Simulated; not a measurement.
# GeC+ (quartet): wB97M-V, B2PLYP over a scan of the distance Ge1–C2, cc-pVDZ

How well do these functionals follow the top wave-function level for GeC+ (quartet) over a scan of the distance Ge1–C2?

Computed with an electronic-structure code, Gaussian basis. Level: cc-pVDZ, all electrons in the functionals, frozen cores in the correlation of double hybrids and RPA.

To be run: wB97M-V, B2PLYP, at 1.543 Å; 1.740 Å; 1.910 Å; 2.145 Å; 2.340 Å; 2.589 Å; 3.129 Å; 3.479 Å; 4.169 Å; 5.137 Å; 6.613 Å.

15 further runs of the same task are left out: 11 that didn't finish, 4 set aside as unsound or not needed.

## Step 1: The system

The geometry derives from a PBE0/def2-TZVP stationary point (not a proven minimum). One bond is set to the value named and the two fragments are kept rigid. No spin-orbit coupling is included. The filled d shell of Ge may be among the frozen orbitals whatever the setting's name suggests; the logs give the count.

2 atoms, charge 1, spin multiplicity 4.

Atoms are counted from 1 here; the program's logs count them from 0.

Bond lengths: Ge1–C2 1.910 Å.

No dispersion term is added; wB97M-V holds VV10 nonlocal correlation.

The geometry shown and the zero of energy belong to the point 1.910 Å. The yardstick, FCI, and other wave-function levels (R restricted, U unrestricted, valence and pair active spaces) come from earlier runs.

## Step 2: wB97M-V, 1.543 Å

File in.yaml:

```yaml
crystal:
  periodic: [false, false, false]
  atoms:
    - {symbol: Ge, position_ang: [0.000000, 0.000000, 0.000000]}
    - {symbol: C, position_ang: [0.000000, 0.000000, 1.543000]}
basis:
  gaussian: {orbitals: cc-pVDZ}
total_charge: 1
magnetization: {spin_polarized: true, initial_magnetization: 3}
hamiltonian: {xc: {name: wB97M-V}}
output: {forces: true, orbitals: {seedname: orbitals}}
```

Launch:

```sh
> dft run in.yaml --threads 1 --pin off --events-out ev --progress --plain --max-ram 2393MiB
```

The log of the run (excerpt; [...] marks lines left out):

```text
Functional definition: wB97M-V
  name "wB97M-V"
  cite "Mardirossian & Head-Gordon, J. Chem. Phys. 144, 214110 (2016) doi:10.1063/1.4952647"
  cite "Becke, J. Chem. Phys. 107, 8554 (1997) doi:10.1063/1.475007"
  cite "Vydrov & Van Voorhis, J. Chem. Phys. 133, 244103 (2010) doi:10.1063/1.3521275"
  # Of w^i u^j: cxij and so on, Table III.
[...]
  gx(w, u) = 1 - cx + cx01*u + cx10*w
  gss(w, u) = css00 + css04*u^4 + css10*w + css20*w^2 + css43*w^4*u^3
  gos(w, u) = cos00 + cos10*w + (cos20 + cos21*u)*w^2 + (cos60 + cos61*u)*w^6
[...]
      + integral(e_c_pw_mod_opposite_spin*gos(b97_w_opposite, b97_u_opposite)) + vv10(b, c)
462 factors; integrals over basis functions are off by at most 1.0e-3 eV
121 factors; integrals over basis functions are off by at most 7.0e-6 eV
[...]
mean field -57534.49965459 eV, -2114.3538640217 hartree, gradient 1.2e-5 eV, S^2 3.751943; 0 other end points of the search recorded, 0 dependent functions left out
[...]
reference -57534.49968128 eV, -2114.3538650026 hartree; 20, 17 occupied and 21, 24 virtual orbitals, 462 factors
Total energy: -57534.49968128 eV, -2114.3538650026 hartree
Atom 0 at     0.000000     0.000000     0.000000 Å, force    -0.000000     0.000000   -17.332444 eV/Å
Atom 1 at     0.000000     0.000000     1.543000 Å, force     0.000000    -0.000000    17.332444 eV/Å
Dipole moment:     0.000000    -0.000000     0.087325 e Å
```

Wall time 5.5 s (1 thread of Arm Neoverse V2, shared host).

From the report: ⟨S²⟩ of the determinant 3.752 (pure quartet: 3.75).

## Step 3: wB97M-V, 1.740 Å

File in.yaml:

```yaml
crystal:
  periodic: [false, false, false]
  atoms:
    - {symbol: Ge, position_ang: [0.000000, 0.000000, 0.000000]}
    - {symbol: C, position_ang: [0.000000, 0.000000, 1.740000]}
basis:
  gaussian: {orbitals: cc-pVDZ}
total_charge: 1
magnetization: {spin_polarized: true, initial_magnetization: 3}
hamiltonian: {xc: {name: wB97M-V}}
output: {orbitals: {seedname: orbitals}}
```

The command is unchanged.

The log of the run (excerpt; [...] marks lines left out):

```text
Functional definition: wB97M-V
  name "wB97M-V"
  cite "Mardirossian & Head-Gordon, J. Chem. Phys. 144, 214110 (2016) doi:10.1063/1.4952647"
  cite "Becke, J. Chem. Phys. 107, 8554 (1997) doi:10.1063/1.475007"
  cite "Vydrov & Van Voorhis, J. Chem. Phys. 133, 244103 (2010) doi:10.1063/1.3521275"
  # Of w^i u^j: cxij and so on, Table III.
[...]
  gx(w, u) = 1 - cx + cx01*u + cx10*w
  gss(w, u) = css00 + css04*u^4 + css10*w + css20*w^2 + css43*w^4*u^3
  gos(w, u) = cos00 + cos10*w + (cos20 + cos21*u)*w^2 + (cos60 + cos61*u)*w^6
[...]
      + integral(e_c_pw_mod_opposite_spin*gos(b97_w_opposite, b97_u_opposite)) + vv10(b, c)
462 factors; integrals over basis functions are off by at most 8.2e-4 eV
121 factors; integrals over basis functions are off by at most 1.5e-5 eV
[...]
mean field -57536.54090089 eV, -2114.4288784395 hartree, gradient 2.9e-5 eV, S^2 3.751873; 0 other end points of the search recorded, 0 dependent functions left out
reference -57536.54092782 eV, -2114.4288794294 hartree; 20, 17 occupied and 21, 24 virtual orbitals, 462 factors
Total energy: -57536.54092782 eV, -2114.4288794294 hartree
```

Run time: 4.4 s. Hardware: 1 thread of Arm Neoverse V2, shared host.

From the report: ⟨S²⟩ of the determinant 3.752 (pure quartet: 3.75).

## Step 4: wB97M-V, 1.910 Å

in.yaml, as its differences from that of step 3:

```diff
@@ -4,3 +4,3 @@
     - {symbol: Ge, position_ang: [0.000000, 0.000000, 0.000000]}
-    - {symbol: C, position_ang: [0.000000, 0.000000, 1.740000]}
+    - {symbol: C, position_ang: [0.000000, 0.000000, 1.910400]}
 basis:
```

Same command.

The log of the run (excerpt; [...] marks lines left out):

```text
Functional definition: wB97M-V
  name "wB97M-V"
  cite "Mardirossian & Head-Gordon, J. Chem. Phys. 144, 214110 (2016) doi:10.1063/1.4952647"
  cite "Becke, J. Chem. Phys. 107, 8554 (1997) doi:10.1063/1.475007"
  cite "Vydrov & Van Voorhis, J. Chem. Phys. 133, 244103 (2010) doi:10.1063/1.3521275"
  # Of w^i u^j: cxij and so on, Table III.
[...]
  gx(w, u) = 1 - cx + cx01*u + cx10*w
  gss(w, u) = css00 + css04*u^4 + css10*w + css20*w^2 + css43*w^4*u^3
  gos(w, u) = cos00 + cos10*w + (cos20 + cos21*u)*w^2 + (cos60 + cos61*u)*w^6
[...]
      + integral(e_c_pw_mod_opposite_spin*gos(b97_w_opposite, b97_u_opposite)) + vv10(b, c)
462 factors; integrals over basis functions are off by at most 7.2e-4 eV
121 factors; integrals over basis functions are off by at most 2.3e-5 eV
[...]
mean field -57536.92596847 eV, -2114.4430294120 hartree, gradient 3.6e-5 eV, S^2 3.752051; 0 other end points of the search recorded, 0 dependent functions left out
reference -57536.92599555 eV, -2114.4430304071 hartree; 20, 17 occupied and 21, 24 virtual orbitals, 462 factors
Total energy: -57536.92599555 eV, -2114.4430304071 hartree
```

Wall time 4.9 s (1 thread of Arm Neoverse V2, shared host).

From the report: ⟨S²⟩ of the determinant 3.752 (pure quartet: 3.75).

## Step 5: wB97M-V, 2.145 Å

in.yaml, as its differences from that of step 4:

```diff
@@ -4,3 +4,3 @@
     - {symbol: Ge, position_ang: [0.000000, 0.000000, 0.000000]}
-    - {symbol: C, position_ang: [0.000000, 0.000000, 1.910400]}
+    - {symbol: C, position_ang: [0.000000, 0.000000, 2.145000]}
 basis:
```

Same command.

The log of the run (excerpt; [...] marks lines left out):

```text
Functional definition: wB97M-V
  name "wB97M-V"
  cite "Mardirossian & Head-Gordon, J. Chem. Phys. 144, 214110 (2016) doi:10.1063/1.4952647"
  cite "Becke, J. Chem. Phys. 107, 8554 (1997) doi:10.1063/1.475007"
  cite "Vydrov & Van Voorhis, J. Chem. Phys. 133, 244103 (2010) doi:10.1063/1.3521275"
  # Of w^i u^j: cxij and so on, Table III.
[...]
  gx(w, u) = 1 - cx + cx01*u + cx10*w
  gss(w, u) = css00 + css04*u^4 + css10*w + css20*w^2 + css43*w^4*u^3
  gos(w, u) = cos00 + cos10*w + (cos20 + cos21*u)*w^2 + (cos60 + cos61*u)*w^6
[...]
      + integral(e_c_pw_mod_opposite_spin*gos(b97_w_opposite, b97_u_opposite)) + vv10(b, c)
462 factors; integrals over basis functions are off by at most 8.3e-4 eV
121 factors; integrals over basis functions are off by at most 3.3e-5 eV
[...]
mean field -57536.56856798 eV, -2114.4298951863 hartree, gradient 7.7e-5 eV, S^2 3.752714; 1 other end points of the search recorded, 0 dependent functions left out
reference -57536.56859515 eV, -2114.4298961847 hartree; 20, 17 occupied and 21, 24 virtual orbitals, 462 factors
Total energy: -57536.56859515 eV, -2114.4298961847 hartree
```

Wall time 5 s (1 thread of Arm Neoverse V2, shared host).

From the report: ⟨S²⟩ of the determinant 3.753 (pure quartet: 3.75).

From 1.910 Å: +34.5 kJ/mol.

## Step 6: wB97M-V, 2.340 Å

in.yaml, as its differences from that of step 5:

```diff
@@ -4,3 +4,3 @@
     - {symbol: Ge, position_ang: [0.000000, 0.000000, 0.000000]}
-    - {symbol: C, position_ang: [0.000000, 0.000000, 2.145000]}
+    - {symbol: C, position_ang: [0.000000, 0.000000, 2.340000]}
 basis:
```

The command is unchanged.

The log of the run (excerpt; [...] marks lines left out):

```text
Functional definition: wB97M-V
  name "wB97M-V"
  cite "Mardirossian & Head-Gordon, J. Chem. Phys. 144, 214110 (2016) doi:10.1063/1.4952647"
  cite "Becke, J. Chem. Phys. 107, 8554 (1997) doi:10.1063/1.475007"
  cite "Vydrov & Van Voorhis, J. Chem. Phys. 133, 244103 (2010) doi:10.1063/1.3521275"
  # Of w^i u^j: cxij and so on, Table III.
[...]
  gx(w, u) = 1 - cx + cx01*u + cx10*w
  gss(w, u) = css00 + css04*u^4 + css10*w + css20*w^2 + css43*w^4*u^3
  gos(w, u) = cos00 + cos10*w + (cos20 + cos21*u)*w^2 + (cos60 + cos61*u)*w^6
[...]
      + integral(e_c_pw_mod_opposite_spin*gos(b97_w_opposite, b97_u_opposite)) + vv10(b, c)
462 factors; integrals over basis functions are off by at most 9.4e-4 eV
121 factors; integrals over basis functions are off by at most 3.7e-5 eV
[...]
mean field -57535.98348929 eV, -2114.4083939410 hartree, gradient 3.3e-5 eV, S^2 3.753524; 1 other end points of the search recorded, 0 dependent functions left out
reference -57535.98351649 eV, -2114.4083949408 hartree; 20, 17 occupied and 21, 24 virtual orbitals, 462 factors
Total energy: -57535.98351649 eV, -2114.4083949408 hartree
```

It took 5.5 s on 1 thread of Arm Neoverse V2, shared host.

From the report: ⟨S²⟩ of the determinant 3.754 (pure quartet: 3.75).

From 1.910 Å: +90.9 kJ/mol.

## Step 7: wB97M-V, 2.589 Å

in.yaml, as its differences from that of step 6:

```diff
@@ -4,3 +4,3 @@
     - {symbol: Ge, position_ang: [0.000000, 0.000000, 0.000000]}
-    - {symbol: C, position_ang: [0.000000, 0.000000, 2.340000]}
+    - {symbol: C, position_ang: [0.000000, 0.000000, 2.589000]}
 basis:
```

Same command.

The log of the run (excerpt; [...] marks lines left out):

```text
Functional definition: wB97M-V
  name "wB97M-V"
  cite "Mardirossian & Head-Gordon, J. Chem. Phys. 144, 214110 (2016) doi:10.1063/1.4952647"
  cite "Becke, J. Chem. Phys. 107, 8554 (1997) doi:10.1063/1.475007"
  cite "Vydrov & Van Voorhis, J. Chem. Phys. 133, 244103 (2010) doi:10.1063/1.3521275"
  # Of w^i u^j: cxij and so on, Table III.
[...]
  gx(w, u) = 1 - cx + cx01*u + cx10*w
  gss(w, u) = css00 + css04*u^4 + css10*w + css20*w^2 + css43*w^4*u^3
  gos(w, u) = cos00 + cos10*w + (cos20 + cos21*u)*w^2 + (cos60 + cos61*u)*w^6
[...]
      + integral(e_c_pw_mod_opposite_spin*gos(b97_w_opposite, b97_u_opposite)) + vv10(b, c)
462 factors; integrals over basis functions are off by at most 7.5e-4 eV
121 factors; integrals over basis functions are off by at most 4.1e-5 eV
[...]
mean field -57535.20984140 eV, -2114.3799629057 hartree, gradient 4.7e-6 eV, S^2 3.754184; 6 other end points of the search recorded, 0 dependent functions left out
reference -57535.20986872 eV, -2114.3799639095 hartree; 20, 17 occupied and 21, 24 virtual orbitals, 462 factors
Total energy: -57535.20986872 eV, -2114.3799639095 hartree
```

Run time: 20 s. Hardware: 1 thread of Arm Neoverse V2, shared host.

From the report: ⟨S²⟩ of the determinant 3.754 (pure quartet: 3.75).

From 1.910 Å: +165.6 kJ/mol.

## Step 8: wB97M-V, 3.129 Å

in.yaml, as its differences from that of step 7:

```diff
@@ -4,3 +4,3 @@
     - {symbol: Ge, position_ang: [0.000000, 0.000000, 0.000000]}
-    - {symbol: C, position_ang: [0.000000, 0.000000, 2.589000]}
+    - {symbol: C, position_ang: [0.000000, 0.000000, 3.129000]}
 basis:
```

Launched as before.

The log of the run (excerpt; [...] marks lines left out):

```text
Functional definition: wB97M-V
  name "wB97M-V"
  cite "Mardirossian & Head-Gordon, J. Chem. Phys. 144, 214110 (2016) doi:10.1063/1.4952647"
  cite "Becke, J. Chem. Phys. 107, 8554 (1997) doi:10.1063/1.475007"
  cite "Vydrov & Van Voorhis, J. Chem. Phys. 133, 244103 (2010) doi:10.1063/1.3521275"
  # Of w^i u^j: cxij and so on, Table III.
[...]
  gx(w, u) = 1 - cx + cx01*u + cx10*w
  gss(w, u) = css00 + css04*u^4 + css10*w + css20*w^2 + css43*w^4*u^3
  gos(w, u) = cos00 + cos10*w + (cos20 + cos21*u)*w^2 + (cos60 + cos61*u)*w^6
[...]
      + integral(e_c_pw_mod_opposite_spin*gos(b97_w_opposite, b97_u_opposite)) + vv10(b, c)
462 factors; integrals over basis functions are off by at most 3.7e-4 eV
121 factors; integrals over basis functions are off by at most 4.7e-5 eV
[...]
mean field -57534.55139800 eV, -2114.3557655568 hartree, gradient 3.3e-6 eV, S^2 3.753938; 6 other end points of the search recorded, 0 dependent functions left out
reference -57534.55142696 eV, -2114.3557666213 hartree; 20, 17 occupied and 21, 24 virtual orbitals, 462 factors
Total energy: -57534.55142696 eV, -2114.3557666213 hartree
```

It took 19 s on 1 thread of Arm Neoverse V2, shared host.

From the report: ⟨S²⟩ of the determinant 3.754 (pure quartet: 3.75).

From 1.910 Å: +229.1 kJ/mol.

## Step 9: wB97M-V, 3.479 Å

in.yaml, as its differences from that of step 8:

```diff
@@ -4,3 +4,3 @@
     - {symbol: Ge, position_ang: [0.000000, 0.000000, 0.000000]}
-    - {symbol: C, position_ang: [0.000000, 0.000000, 3.129000]}
+    - {symbol: C, position_ang: [0.000000, 0.000000, 3.479000]}
 basis:
```

Launched as before.

The log of the run (excerpt; [...] marks lines left out):

```text
Functional definition: wB97M-V
  name "wB97M-V"
  cite "Mardirossian & Head-Gordon, J. Chem. Phys. 144, 214110 (2016) doi:10.1063/1.4952647"
  cite "Becke, J. Chem. Phys. 107, 8554 (1997) doi:10.1063/1.475007"
  cite "Vydrov & Van Voorhis, J. Chem. Phys. 133, 244103 (2010) doi:10.1063/1.3521275"
  # Of w^i u^j: cxij and so on, Table III.
[...]
  gx(w, u) = 1 - cx + cx01*u + cx10*w
  gss(w, u) = css00 + css04*u^4 + css10*w + css20*w^2 + css43*w^4*u^3
  gos(w, u) = cos00 + cos10*w + (cos20 + cos21*u)*w^2 + (cos60 + cos61*u)*w^6
[...]
      + integral(e_c_pw_mod_opposite_spin*gos(b97_w_opposite, b97_u_opposite)) + vv10(b, c)
462 factors; integrals over basis functions are off by at most 4.4e-4 eV
121 factors; integrals over basis functions are off by at most 4.9e-5 eV
[...]
mean field -57534.34032547 eV, -2114.3480087845 hartree, gradient 2.3e-6 eV, S^2 3.753673; 5 other end points of the search recorded, 0 dependent functions left out
reference -57534.34035498 eV, -2114.3480098691 hartree; 20, 17 occupied and 21, 24 virtual orbitals, 462 factors
Total energy: -57534.34035498 eV, -2114.3480098691 hartree
```

Wall time 18 s (1 thread of Arm Neoverse V2, shared host).

From the report: ⟨S²⟩ of the determinant 3.754 (pure quartet: 3.75).

From 1.910 Å: +249.5 kJ/mol.

## Step 10: wB97M-V, 4.169 Å

in.yaml, as its differences from that of step 9:

```diff
@@ -4,3 +4,3 @@
     - {symbol: Ge, position_ang: [0.000000, 0.000000, 0.000000]}
-    - {symbol: C, position_ang: [0.000000, 0.000000, 3.479000]}
+    - {symbol: C, position_ang: [0.000000, 0.000000, 4.169000]}
 basis:
```

Launched as before.

The log of the run (excerpt; [...] marks lines left out):

```text
Functional definition: wB97M-V
  name "wB97M-V"
  cite "Mardirossian & Head-Gordon, J. Chem. Phys. 144, 214110 (2016) doi:10.1063/1.4952647"
  cite "Becke, J. Chem. Phys. 107, 8554 (1997) doi:10.1063/1.475007"
  cite "Vydrov & Van Voorhis, J. Chem. Phys. 133, 244103 (2010) doi:10.1063/1.3521275"
  # Of w^i u^j: cxij and so on, Table III.
[...]
  gx(w, u) = 1 - cx + cx01*u + cx10*w
  gss(w, u) = css00 + css04*u^4 + css10*w + css20*w^2 + css43*w^4*u^3
  gos(w, u) = cos00 + cos10*w + (cos20 + cos21*u)*w^2 + (cos60 + cos61*u)*w^6
[...]
      + integral(e_c_pw_mod_opposite_spin*gos(b97_w_opposite, b97_u_opposite)) + vv10(b, c)
462 factors; integrals over basis functions are off by at most 2.6e-4 eV
121 factors; integrals over basis functions are off by at most 5.2e-5 eV
[...]
mean field -57534.08995393 eV, -2114.3388078003 hartree, gradient 5.0e-6 eV, S^2 3.753485; 5 other end points of the search recorded, 0 dependent functions left out
reference -57534.08998548 eV, -2114.3388089595 hartree; 20, 17 occupied and 21, 24 virtual orbitals, 462 factors
Total energy: -57534.08998548 eV, -2114.3388089595 hartree
```

Wall time 27 s (1 thread of Arm Neoverse V2, shared host).

From the report: ⟨S²⟩ of the determinant 3.753 (pure quartet: 3.75).

From 1.910 Å: +273.6 kJ/mol.

## Step 11: wB97M-V, 5.137 Å

File in.yaml:

```yaml
crystal:
  periodic: [false, false, false]
  atoms:
    - {symbol: Ge, position_ang: [0.000000, 0.000000, 0.000000]}
    - {symbol: C, position_ang: [0.000000, 0.000000, 5.137000]}
basis:
  gaussian: {orbitals: cc-pVDZ}
total_charge: 1
magnetization: {spin_polarized: true, initial_magnetization: 3}
hamiltonian: {xc: {name: wB97M-V}}
output: {forces: true, orbitals: {seedname: orbitals}}
```

Launched as before.

The log of the run (excerpt; [...] marks lines left out):

```text
Functional definition: wB97M-V
  name "wB97M-V"
  cite "Mardirossian & Head-Gordon, J. Chem. Phys. 144, 214110 (2016) doi:10.1063/1.4952647"
  cite "Becke, J. Chem. Phys. 107, 8554 (1997) doi:10.1063/1.475007"
  cite "Vydrov & Van Voorhis, J. Chem. Phys. 133, 244103 (2010) doi:10.1063/1.3521275"
  # Of w^i u^j: cxij and so on, Table III.
[...]
  gx(w, u) = 1 - cx + cx01*u + cx10*w
  gss(w, u) = css00 + css04*u^4 + css10*w + css20*w^2 + css43*w^4*u^3
  gos(w, u) = cos00 + cos10*w + (cos20 + cos21*u)*w^2 + (cos60 + cos61*u)*w^6
[...]
      + integral(e_c_pw_mod_opposite_spin*gos(b97_w_opposite, b97_u_opposite)) + vv10(b, c)
462 factors; integrals over basis functions are off by at most 3.6e-4 eV
121 factors; integrals over basis functions are off by at most 5.5e-5 eV
[...]
mean field -57533.96296433 eV, -2114.3341410185 hartree, gradient 1.7e-9 eV, S^2 3.753500; 6 other end points of the search recorded, 0 dependent functions left out
[...]
reference -57533.96299791 eV, -2114.3341422525 hartree; 20, 17 occupied and 21, 24 virtual orbitals, 462 factors
Total energy: -57533.96299791 eV, -2114.3341422525 hartree
Atom 0 at     0.000000     0.000000     0.000000 Å, force    -0.000000     0.000000     0.062060 eV/Å
Atom 1 at     0.000000     0.000000     5.137000 Å, force     0.000000    -0.000000    -0.062060 eV/Å
Dipole moment:    -0.000000    -0.000000    -0.723492 e Å
```

Wall time 49 s (1 thread of Arm Neoverse V2, shared host).

From the report: ⟨S²⟩ of the determinant 3.754 (pure quartet: 3.75).

From 1.910 Å: +285.9 kJ/mol.

## Step 12: wB97M-V, 6.613 Å

File in.yaml:

```yaml
crystal:
  periodic: [false, false, false]
  atoms:
    - {symbol: Ge, position_ang: [0.000000, 0.000000, 0.000000]}
    - {symbol: C, position_ang: [0.000000, 0.000000, 6.613000]}
basis:
  gaussian: {orbitals: cc-pVDZ}
total_charge: 1
magnetization: {spin_polarized: true, initial_magnetization: 3}
hamiltonian: {xc: {name: wB97M-V}}
output: {orbitals: {seedname: orbitals}}
```

The command is unchanged.

The log of the run (excerpt; [...] marks lines left out):

```text
Functional definition: wB97M-V
  name "wB97M-V"
  cite "Mardirossian & Head-Gordon, J. Chem. Phys. 144, 214110 (2016) doi:10.1063/1.4952647"
  cite "Becke, J. Chem. Phys. 107, 8554 (1997) doi:10.1063/1.475007"
  cite "Vydrov & Van Voorhis, J. Chem. Phys. 133, 244103 (2010) doi:10.1063/1.3521275"
  # Of w^i u^j: cxij and so on, Table III.
[...]
  gx(w, u) = 1 - cx + cx01*u + cx10*w
  gss(w, u) = css00 + css04*u^4 + css10*w + css20*w^2 + css43*w^4*u^3
  gos(w, u) = cos00 + cos10*w + (cos20 + cos21*u)*w^2 + (cos60 + cos61*u)*w^6
[...]
      + integral(e_c_pw_mod_opposite_spin*gos(b97_w_opposite, b97_u_opposite)) + vv10(b, c)
462 factors; integrals over basis functions are off by at most 1.9e-4 eV
121 factors; integrals over basis functions are off by at most 5.7e-5 eV
[...]
mean field -57533.92575627 eV, -2114.3327736472 hartree, gradient 7.7e-6 eV, S^2 3.753519; 6 other end points of the search recorded, 0 dependent functions left out
reference -57533.92579398 eV, -2114.3327750331 hartree; 20, 17 occupied and 21, 24 virtual orbitals, 462 factors
Total energy: -57533.92579398 eV, -2114.3327750331 hartree
```

Run time: 61 s. Hardware: 1 thread of Arm Neoverse V2, shared host.

From the report: ⟨S²⟩ of the determinant 3.754 (pure quartet: 3.75).

From 1.910 Å: +289.5 kJ/mol.

## Step 13: B2PLYP, 1.543 Å

File in.yaml:

```yaml
crystal:
  periodic: [false, false, false]
  atoms:
    - {symbol: Ge, position_ang: [0.000000, 0.000000, 0.000000]}
    - {symbol: C, position_ang: [0.000000, 0.000000, 1.543000]}
basis:
  gaussian: {orbitals: cc-pVDZ}
total_charge: 1
magnetization: {spin_polarized: true, initial_magnetization: 3}
hamiltonian: {xc: {name: B2PLYP}}
correlation: {electrons: outside_noble_gas}
```

Same command.

The log of the run (excerpt; [...] marks lines left out):

```text
Functional definition: B2PLYP
  name "B2PLYP"
  cite "Grimme, J. Chem. Phys. 124, 034108 (2006) doi:10.1063/1.2148954"
  cite "Becke, Phys. Rev. A 38, 3098 (1988) doi:10.1103/PhysRevA.38.3098"
  cite "Lee, Yang & Parr, Phys. Rev. B 37, 785 (1988) doi:10.1103/PhysRevB.37.785"
[...]
462 factors; integrals over basis functions are off by at most 1.0e-3 eV
[...]
mean field -57524.44358920 eV, -2113.9843104348 hartree, gradient 5.4e-7 eV, S^2 3.753184; 0 other end points of the search recorded, 0 dependent functions left out
15 core orbitals not correlated: weight in the atoms' cores, before any rotation towards them, 0.988 or more for the frozen orbitals, at most 0.010 for the correlated occupied ones
reference -57524.44369668 eV, -2113.9843143845 hartree; 5, 2 occupied and 21, 24 virtual orbitals, 462 factors
second order -3.79742973 eV of doubles, -0.00000000 eV of singles
Total energy: -57525.46900270 eV, -2114.0219936860 hartree
```

Wall time 1.3 s (1 thread of Arm Neoverse V2, shared host).

From the report: ⟨S²⟩ of the determinant 3.753 (pure quartet: 3.75).

[end of part 1 of 2]
